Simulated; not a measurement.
**NaB: one candidate of a structure search**

Aim: relax a trial structure of NaB and see where it ends.

Computed with an electronic-structure code (DFT PBE, scalar-relativistic, plane waves, PAW, unless a step's input says otherwise).

## (1) The structure to begin with

Symmetry: P-6m2, No. 187, hexagonal system. The conventional cell has a = 2.936 Å, b = 2.936 Å, c = 4.656 Å, α = 90.00°, β = 90.00°, γ = 120.00°. Na (site symmetry -6m2) is surrounded by 6 B at 2.88 Å and 6 Na at 2.94 Å. Around B (site symmetry -6m2) lie 6 Na at 2.88 Å and 6 B at 2.94 Å.

As a file:

```cif
data_structure
_symmetry_space_group_name_H-M 'P 1'
_symmetry_Int_Tables_number 1
_cell_length_a 2.9363
_cell_length_b 2.9363
_cell_length_c 4.6561
_cell_angle_alpha 90.000
_cell_angle_beta 90.000
_cell_angle_gamma 120.000
_cell_volume 34.77
loop_
_atom_site_label
_atom_site_type_symbol
_atom_site_fract_x
_atom_site_fract_y
_atom_site_fract_z
_atom_site_occupancy
Na1 Na 0.00000 0.00000 0.00000 1
B1 B 0.33333 0.66667 0.50000 1
```

Recipe of the guess: species swapped into a database cell of LaDy (P-6m2, No. 187), with Na on the La sites and B on the Dy sites. Lengths come from tabulated atomic sizes and are only a guess.

## (2) Probe: one point on a coarse mesh

input.yaml

```yaml
crystal:
  lattice:
    - [2.936327, 0.0, 0.0]
    - [-1.4681635, 2.54293378, 0.0]
    - [0.0, 0.0, 4.65605387]
  atoms:
    - { symbol: Na, position: [0.0, 0.0, 0.0] }
    - { symbol: B, position: [0.33333333, 0.66666667, 0.5] }
basis:
  ecutwfc: 420
kpoints:
  mp_grid: { grid: [6, 6, 4] }
hamiltonian:
  xc: pbe
scf:
  occupations: { method: gaussian, width: 0.1 }
  lower_state_search: "off"
output:
  forces: true
  stress: true
  eigenvalues: true
```

Launch:

```
$ dft run input.yaml --threads 1 --pin off --max-ram 2560MiB --backend cpu --events-out ev --progress --plain --runs-dir out
```

Standard output, shortened:

```text
Warning: RAYON_NUM_THREADS=1 ignored (pool sized by the plan → 1); use --threads N
[...]
Pseudopotentials: kind: paw
Pseudopotential: Na, paw, valence charge 9, recommended cutoff 420 eV (normal), Na.paw
Pseudopotential: B, paw, valence charge 3, recommended cutoff 420 eV (normal), B.paw
Functional definition: PBE
[...]
Crystal: 2 atoms, lattice volume = 34.766 Å³
Basis set: ecut = 420 eV, 687 PW (Γ), exchange–correlation on 40×40×64 points (8 copies of the dense FFT grid, shifted against one another)
Bands: 10, of which v1, the nominal top of the filled ones, is band 6 counted from 1 (5 counted from 0)
Symmetry: 12 space group operations
Space group: P-6m2 (ITA 187), of the structure as read, at distance tolerance 3.3e-5 Å
k-points: 21 of 144 (time reversal used)
[...]
SCF iter   1: F=—  HF=-1638.945331 eV  |F-HF|=—  |Δ(HF+E_count)|=         —  Δρ=1.35e-2  dr2=1.05e-1  ethr=1.77e-3  ⟨swp⟩=5.0  Hψ=1205  notcnv=0
[...]
SCF iter   6: F=-1638.909312 eV  HF=-1638.909312 eV  |F-HF|=1.33e-9  |Δ(HF+E_count)|=   2.01e-7  Δρ=7.62e-6  dr2=1.50e-8  ethr=8.33e-10  ⟨swp⟩=5.0  Hψ=1012  notcnv=0
[...]
SCF converged after 6 iterations
Free energy (F): -1638.909312 eV
[...]
E sigma→0 (E₀):  -1638.906375 eV
Entropy (-TS):   -0.005873 eV (-2.937 meV/atom)
Fermi energy:    3.823183 eV
[...]
--- Forces (eV/Å), atoms counted from 1 ---
  atom   1  Na     0.00000000    -0.00000000     0.00000000
  atom   2  B      0.00000000     0.00000000     0.00000000
[...]
--- Stress (GPa, compression-positive) ---
       -2.858158       0.000000       0.000000
       -0.000000      -2.858158       0.000000
        0.000000       0.000000      -7.457701
  P = ⅓ Tr σ = -4.3913 GPa (-43.913 kbar)
--- Band table (eV; the first three rows and the last of 21) ---
  k-point 0: bands = ["-48.5443", "-20.3888", "-20.3888", "-20.3807", "-4.0019", "2.6269", "5.0120", "9.5955", "9.5955", "16.7570"]
[...]
```

Wall time 0.92 s (1 thread of Arm Neoverse V1, shared host); peak memory 0.25 GiB.

The probe gives pressure -4.4 GPa, largest force 0.00 eV/Å, gap on this mesh none (metal). A guess like this is first relaxed loosely on the coarse mesh.

## (3) Coarse relaxation

Changes to input.yaml since step 2:

```diff
@@ -21 +21,6 @@
   eigenvalues: true
+relax:
+  adjacent_minimum: "off"
+  f_tol: 0.04
+  max_steps: 70
+  cell: { stress_tol: 0.4 }
```

Launch:

```
$ dft run input.yaml --threads 1 --pin off --max-ram 2560MiB --backend cpu --events-out ev --progress --plain --runs-dir out
```

Standard output:

```text
Warning: RAYON_NUM_THREADS=1 ignored (pool sized by the plan → 1); use --threads N
Engine: dft, aarch64-unknown-linux-gnu
Pseudopotentials: kind: paw
Pseudopotential: Na, paw, valence charge 9, recommended cutoff 420 eV (normal), Na.paw
Pseudopotential: B, paw, valence charge 3, recommended cutoff 420 eV (normal), B.paw
Functional definition: PBE
  parameter kappa = 0.804
  parameter beta = 0.06672455060314922
  exchange = pbe_x(kappa = kappa, mu = beta*pi^2/3)
  correlation = pbe_c(beta = beta)
Crystal: 2 atoms, lattice volume = 34.766 Å³
Basis set: ecut = 420 eV, 687 PW (Γ), exchange–correlation on 40×40×64 points (8 copies of the dense FFT grid, shifted against one another)
Bands: 10, of which v1, the nominal top of the filled ones, is band 6 counted from 1 (5 counted from 0)
Symmetry: 12 space group operations
Space group: P-6m2 (ITA 187), of the structure as read, at distance tolerance 3.3e-5 Å
k-points: 21 of 144 (time reversal used)
Non-local potential: Na, projectors of the file, l = 0: 3, l = 1: 2, l = 2: 1
Non-local potential: B, projectors of the file, l = 0: 2, l = 1: 2, l = 2: 1
PAW form: soft (Blöchl's): semilocal exchange-correlation on the pseudo side does not see the compensation charge
PAW one-centre angular grid: Na, 110 points (default); XC on 64 Gauss nodes
PAW one-centre angular grid: B, 110 points (default); XC on 64 Gauss nodes
Initial density: superposition of atomic densities (neutral atoms: chi_scale 0, normalization atom), corrected by the library's trained network
Initial wavefunctions: pseudopotential atomic-orbital guess
Functional: x = pbe(κ = 0.804, μ = 0.2195149727645171), c = pbe(β = 0.06672455060314922)
SCF iter   1: F=—  HF=-1638.945331 eV  |F-HF|=—  |Δ(HF+E_count)|=         —  Δρ=1.35e-2  dr2=1.05e-1  ethr=1.77e-3  ⟨swp⟩=5.0  Hψ=1205  notcnv=0
preconditioner: auto → none  [insulator: Δε(μ)=0.391 eV  Ē_g=7.948 eV  σ=0.100 eV  W_gap=0.72  n_scr=2 (ndim 8)  ℏωp=12.6 eV  f_vac=0.000  D(μ)=1.04/eV (n_scr^D=2)  ε∞_Penn≈3.5]
SCF iter   2: F=—  HF=-1638.911808 eV  |F-HF|=—  |Δ(HF+E_count)|=   3.35e-2  Δρ=6.10e-3  dr2=1.06e-2  ethr=8.72e-4  ⟨swp⟩=2.0  Hψ=427  notcnv=0
SCF iter   3: F=—  HF=-1638.909425 eV  |F-HF|=—  |Δ(HF+E_count)|=   2.38e-3  Δρ=1.72e-3  dr2=7.61e-4  ethr=8.84e-5  ⟨swp⟩=1.6  Hψ=229  notcnv=0
SCF iter   4: F=—  HF=-1638.909319 eV  |F-HF|=—  |Δ(HF+E_count)|=   1.06e-4  Δρ=2.00e-4  dr2=1.70e-5  ethr=6.34e-6  ⟨swp⟩=1.5  Hψ=228  notcnv=0
SCF iter   5: F=—  HF=-1638.909312 eV  |F-HF|=—  |Δ(HF+E_count)|=   6.65e-6  Δρ=7.02e-5  dr2=1.12e-6  ethr=1.42e-7  ⟨swp⟩=2.4  Hψ=267  notcnv=0
SCF iter   6: F=-1638.909312 eV  HF=-1638.909312 eV  |F-HF|=1.35e-9  |Δ(HF+E_count)|=   2.02e-7  Δρ=7.62e-6  dr2=1.50e-8  ethr=8.33e-10  ⟨swp⟩=5.0  Hψ=1012  notcnv=0
SCF 1 converged in 6 iterations: F = -1638.909312 eV  dr2 = 1.50e-8
relax step   1: F+E_penalty+E_count = -1638.90931210 eV  Δ(F+E_penalty+E_count) = +0.000e0 eV  max|allowed force component| = 9.396e-18 eV/Å  Δτ_max = 0.0000 Å  P = -4.391 GPa  Ω = 34.766 Å³  (6 SCF iters, dr2 threshold 1.00e-7 eV, accepted)
Crystal: 2 atoms, lattice volume = 32.052 Å³
Basis set: ecut = 420 eV, 627 PW (Γ), exchange–correlation on 40×40×64 points (8 copies of the dense FFT grid, shifted against one another)
Initial density: handed on by an earlier stage of this run
Initial wavefunctions: those handed on with the density
iter 1 solved again at ethr=7.12e-6 eV; its pass at ethr=3.10e-3 eV (dr2=8.55e-4 eV) is discarded
SCF iter   1: F=—  HF=-1638.977829 eV  |F-HF|=—  |Δ(HF+E_count)|=         —  Δρ=1.73e-3  dr2=8.70e-4  ethr=7.12e-6  ⟨swp⟩=2.1  Hψ=1734  notcnv=0
preconditioner: auto → none  [insulator: Δε(μ)=0.141 eV  Ē_g=8.296 eV  σ=0.100 eV  W_gap=0.60  n_scr=2 (ndim 8)  ℏωp=13.1 eV  f_vac=0.000  D(μ)=0.92/eV (n_scr^D=2)  ε∞_Penn≈3.5]
SCF iter   2: F=—  HF=-1638.977612 eV  |F-HF|=—  |Δ(HF+E_count)|=   2.17e-4  Δρ=6.99e-4  dr2=1.17e-4  ethr=7.12e-6  ⟨swp⟩=1.9  Hψ=242  notcnv=0
SCF iter   3: F=—  HF=-1638.977578 eV  |F-HF|=—  |Δ(HF+E_count)|=   3.45e-5  Δρ=1.34e-4  dr2=4.56e-6  ethr=9.74e-7  ⟨swp⟩=1.9  Hψ=243  notcnv=0
SCF iter   4: F=-1638.977579 eV  HF=-1638.977579 eV  |F-HF|=1.13e-7  |Δ(HF+E_count)|=   7.30e-7  Δρ=2.88e-5  dr2=1.79e-7  ethr=1.67e-9  ⟨swp⟩=3.8  Hψ=1031  notcnv=0
SCF 2 converged in 4 iterations: F = -1638.977579 eV  dr2 = 1.79e-7
relax step   2: F+E_penalty+E_count = -1638.97757880 eV  Δ(F+E_penalty+E_count) = -6.827e-2 eV  max|allowed force component| = 1.894e-17 eV/Å  Δτ_max = 0.0000 Å  P = -1.908 GPa  Ω = 32.052 Å³  energy of the carried Pulay correction = +7.343e-4 eV  (4 SCF iters, dr2 threshold 2.00e-7 eV, accepted)
Crystal: 2 atoms, lattice volume = 29.898 Å³
Basis set: ecut = 420 eV, 591 PW (Γ), exchange–correlation on 40×40×64 points (8 copies of the dense FFT grid, shifted against one another)
iter 1 solved again at ethr=6.11e-6 eV; its pass at ethr=3.10e-3 eV (dr2=7.33e-4 eV) is discarded
SCF iter   1: F=—  HF=-1638.989418 eV  |F-HF|=—  |Δ(HF+E_count)|=         —  Δρ=1.15e-3  dr2=7.31e-4  ethr=6.11e-6  ⟨swp⟩=1.0  Hψ=1577  notcnv=0
preconditioner: auto → none  [insulator: Δε(μ)=0.240 eV  Ē_g=8.649 eV  σ=0.100 eV  W_gap=0.67  n_scr=2 (ndim 8)  ℏωp=13.6 eV  f_vac=0.000  D(μ)=0.90/eV (n_scr^D=2)  ε∞_Penn≈3.5]
SCF iter   2: F=—  HF=-1638.989176 eV  |F-HF|=—  |Δ(HF+E_count)|=   2.42e-4  Δρ=4.31e-4  dr2=3.31e-5  ethr=6.09e-6  ⟨swp⟩=1.7  Hψ=233  notcnv=0
SCF iter   3: F=—  HF=-1638.989171 eV  |F-HF|=—  |Δ(HF+E_count)|=   4.76e-6  Δρ=1.82e-4  dr2=5.65e-6  ethr=2.76e-7  ⟨swp⟩=2.5  Hψ=338  notcnv=0
SCF iter   4: F=-1638.989174 eV  HF=-1638.989174 eV  |F-HF|=2.87e-8  |Δ(HF+E_count)|=   2.75e-6  Δρ=2.76e-5  dr2=1.16e-7  ethr=1.67e-9  ⟨swp⟩=3.3  Hψ=916  notcnv=0
SCF 3 converged in 4 iterations: F = -1638.989174 eV  dr2 = 1.16e-7
relax step   3: F+E_penalty+E_count = -1638.98917363 eV  Δ(F+E_penalty+E_count) = -1.159e-2 eV  max|allowed force component| = 1.041e-17 eV/Å  Δτ_max = 0.0000 Å  P = +0.471 GPa  Ω = 29.898 Å³  energy of the carried Pulay correction = +1.384e-3 eV  (4 SCF iters, dr2 threshold 2.00e-7 eV, accepted)
Crystal: 2 atoms, lattice volume = 30.203 Å³
iter 1 solved again at ethr=2.37e-7 eV; its pass at ethr=3.10e-3 eV (dr2=2.84e-5 eV) is discarded
SCF iter   1: F=—  HF=-1638.989745 eV  |F-HF|=—  |Δ(HF+E_count)|=         —  Δρ=3.13e-4  dr2=2.85e-5  ethr=2.37e-7  ⟨swp⟩=2.0  Hψ=1541  notcnv=0
preconditioner: auto → none  [insulator: Δε(μ)=0.218 eV  Ē_g=8.579 eV  σ=0.100 eV  W_gap=0.68  n_scr=2 (ndim 8)  ℏωp=13.5 eV  f_vac=0.000  D(μ)=0.93/eV (n_scr^D=2)  ε∞_Penn≈3.5]
SCF iter   2: F=—  HF=-1638.989723 eV  |F-HF|=—  |Δ(HF+E_count)|=   2.18e-5  Δρ=1.21e-4  dr2=3.59e-6  ethr=2.37e-7  ⟨swp⟩=1.7  Hψ=233  notcnv=0
SCF iter   3: F=-1638.989722 eV  HF=-1638.989722 eV  |F-HF|=3.32e-8  |Δ(HF+E_count)|=   7.07e-7  Δρ=2.65e-5  dr2=1.59e-7  ethr=1.67e-9  ⟨swp⟩=3.1  Hψ=783  notcnv=0
SCF 4 converged in 3 iterations: F = -1638.989722 eV  dr2 = 1.59e-7
relax step   4: F+E_penalty+E_count = -1638.98972195 eV  Δ(F+E_penalty+E_count) = -5.483e-4 eV  max|allowed force component| = 1.041e-17 eV/Å  Δτ_max = 0.0000 Å  P = -0.048 GPa  Ω = 30.203 Å³  energy of the carried Pulay correction = +1.294e-3 eV  (3 SCF iters, dr2 threshold 2.00e-7 eV, accepted)
Basis set: ecut = 420 eV, 591 PW (Γ), exchange–correlation on 40×40×60 points (8 copies of the dense FFT grid, shifted against one another)
Initial wavefunctions: pseudopotential atomic-orbital guess (no wavefunctions were taken with the density)
iter 1 solved again at ethr=2.48e-7 eV; its pass at ethr=3.10e-3 eV (dr2=2.97e-5 eV) is discarded
SCF iter   1: F=—  HF=-1638.988644 eV  |F-HF|=—  |Δ(HF+E_count)|=         —  Δρ=1.42e-4  dr2=9.35e-7  ethr=2.48e-7  ⟨swp⟩=2.9  Hψ=1740  notcnv=0
preconditioner: auto → none  [insulator: Δε(μ)=0.217 eV  Ē_g=8.579 eV  σ=0.100 eV  W_gap=0.68  n_scr=2 (ndim 8)  ℏωp=13.5 eV  f_vac=0.000  D(μ)=0.93/eV (n_scr^D=2)  ε∞_Penn≈3.5]
SCF iter   2: F=—  HF=-1638.988673 eV  |F-HF|=—  |Δ(HF+E_count)|=   2.92e-5  Δρ=6.70e-5  dr2=1.72e-7  ethr=7.80e-9  ⟨swp⟩=2.1  Hψ=311  notcnv=0
SCF iter   3: F=—  HF=-1638.988675 eV  |F-HF|=—  |Δ(HF+E_count)|=   1.50e-6  Δρ=1.92e-5  dr2=1.42e-8  ethr=1.44e-9  ⟨swp⟩=2.0  Hψ=254  notcnv=0
SCF iter   4: F=-1638.988675 eV  HF=-1638.988675 eV  |F-HF|=2.21e-10  |Δ(HF+E_count)|=   1.32e-7  Δρ=1.16e-6  dr2=1.74e-10  ethr=1.07e-11  ⟨swp⟩=2.9  Hψ=793  notcnv=0
SCF 5 converged in 4 iterations: F = -1638.988675 eV  dr2 = 1.74e-10
relax step   5: F+E_penalty+E_count = -1638.98867491 eV  Δ(F+E_penalty+E_count) = +1.047e-3 eV  max|allowed force component| = 1.041e-17 eV/Å  Δτ_max = 0.0000 Å  P = -0.070 GPa  Ω = 30.203 Å³  stress off target by 1.50e-1 GPa  SCF on the basis re-selected at this cell (its energy is not comparable with the rows above)  (4 SCF iters)
basis re-selected at this cell: Δ(F+E_penalty+E_count) = +1.047e-3 eV, ΔP = -0.022 GPa vs the last step (what re-selecting the basis moved, of the pressure what is left beyond the Pulay correction that the steps carried, after the strain that the cell walked since its last selection, with what the two solves' SCF thresholds leave and, on support functions, any second-order correction that the steps lacked; it is no measure of the basis error at this ecutwfc). The dense FFT grid was sized anew with the basis: this SCF ran on 20×20×30 points, the steps before it on 20×20×32, so part of this shift can come from that change (see relax.cell in the input reference). This SCF's stress stands 1.50e-1 GPa from its target on what of the cell is left free (relax.cell.stress_tol is 4.00e-1 GPa) and its largest allowed force component is 1.04e-17 eV/Å (relax.f_tol is 4.00e-2 eV/Å): within both
SCF converged after 4 iterations
Free energy (F): -1638.988675 eV
Harris-Foulkes:  -1638.988675 eV  (|F-HF|=2.21e-10)
Internal energy: -1638.984028 eV  (E = F + TS)
E sigma→0 (E₀):  -1638.986351 eV
Entropy (-TS):   -0.004647 eV (-2.324 meV/atom)
Fermi energy:    4.838894 eV
--- Per-component energies (eV) ---
  E_band       = -203.902223
  E_kinetic    = 157.506440
  E_local      = -1332.253012  (includes V_loc(G=0)·N_el)
  E_nonlocal   = 130.407749
  E_hartree    = 482.996429
  E_xc         = -67.659886
  E_vxc        = -83.715954  (∫ρ·V_xc dr)
  E_paw        = -341.315047  (= ΣΔE_a)
  E_vpaw       = -41.840312  (= ΣTr[D̂ρ^β])
  E_aug_tail   = -0.000013  (compensation charges beyond the density's cutoff)
  E_ewald      = -668.666688
  E_smearing   = -0.004647  (= −TS)
  E_closure    = 0.000000  (closes the sum)
  Σ components = -1638.988675   (vs F -1638.988675, Δ=0.00e0)
--- Forces (eV/Å), atoms counted from 1 ---
  atom   1  Na     0.00000000     0.00000000     0.00000000
  atom   2  B      0.00000000    -0.00000000     0.00000000
  max |Σ_I F_I| component: 1.62e-17 eV/Å
--- Stress (GPa, compression-positive) ---
       -0.029297       0.000000       0.000000
        0.000000      -0.029297       0.000000
        0.000000       0.000000      -0.150031
  P = ⅓ Tr σ = -0.0695 GPa (-0.695 kbar)
--- Band table (eV; the first three rows and the last of 21) ---
  k-point 0: bands = ["-47.3681", "-19.2087", "-19.1635", "-19.1635", "-3.5239", "3.6031", "6.6718", "11.2771", "11.2771", "19.6664"]
  k-point 1: bands = ["-47.3681", "-19.2136", "-19.1634", "-19.1634", "-3.2565", "2.1002", "8.9092", "11.3012", "11.3012", "18.1024"]
  k-point 2: bands = ["-47.3680", "-19.2186", "-19.1633", "-19.1633", "-2.9184", "1.0619", "11.3233", "11.3260", "11.3260", "15.7705"]
  k-point 20: bands = ["-47.3145", "-19.4214", "-19.4159", "-19.1320", "2.2652", "4.5179", "4.6547", "5.7558", "10.0122", "13.4330"]
--- Relaxed structure (4 steps of the walk, 4 accepted, 1 SCFs on fresh bases) ---
  F+E_penalty+E_count = -1638.98867491 eV   max|allowed force component| = 1.041e-17 eV/Å   (the final SCF, on the basis selected at the relaxed cell)
  cell:  # Å, volume = 30.2027 Å³
    - [2.8211498510564095, 0.0, 0.0]
    - [-1.4105749255282047, 2.4431874388975356, 0.0]
    - [0.0, 0.0, 4.381901312889294]
  atoms:
    - { symbol: Na, position: [-1.8503717008154225e-17, 1.8503717008154228e-17, 0.0] }
    - { symbol: B, position: [0.3333333333333333, 0.6666666666666666, 0.5] }
```

Wall time 4.5 s (1 thread of Arm Neoverse V1, shared host); peak memory 0.27 GiB.

Step by step:

```
step  E - E(step 1) (eV/cell)  largest force component (eV/Å)  pressure (GPa)  volume (Å³)
   1                   0.0000                          0.0000           -4.39        34.77
   2                  -0.0683                          0.0000           -1.91        32.05
   3                  -0.0799                          0.0000            0.47        29.90
   4                  -0.0804                          0.0000           -0.05        30.20
   5                  -0.0794                          0.0000           -0.07        30.20
```

Step 1 is the start. Step 5 repeats the geometry before it on a plane-wave basis chosen anew for that cell, so its energy need not be comparable with the rows above.

|  | before | after | change |
| --- | --- | --- | --- |
| a (Å) | 2.936 | 2.821 | -3.9 % |
| b (Å) | 2.936 | 2.821 | -3.9 % |
| c (Å) | 4.656 | 4.382 | -5.9 % |
| volume (Å³/atom) | 17.38 | 15.10 | -13.1 % |
| shortest distance (Å) | 2.880 | 2.730 | -5.2 % |
| space group (0.01 Å) | P-6m2 | P-6m2 | same |

The run keeps the 12 symmetry operations of the start, so it could not have lowered the symmetry.

(Continued in part 2 of 2.)
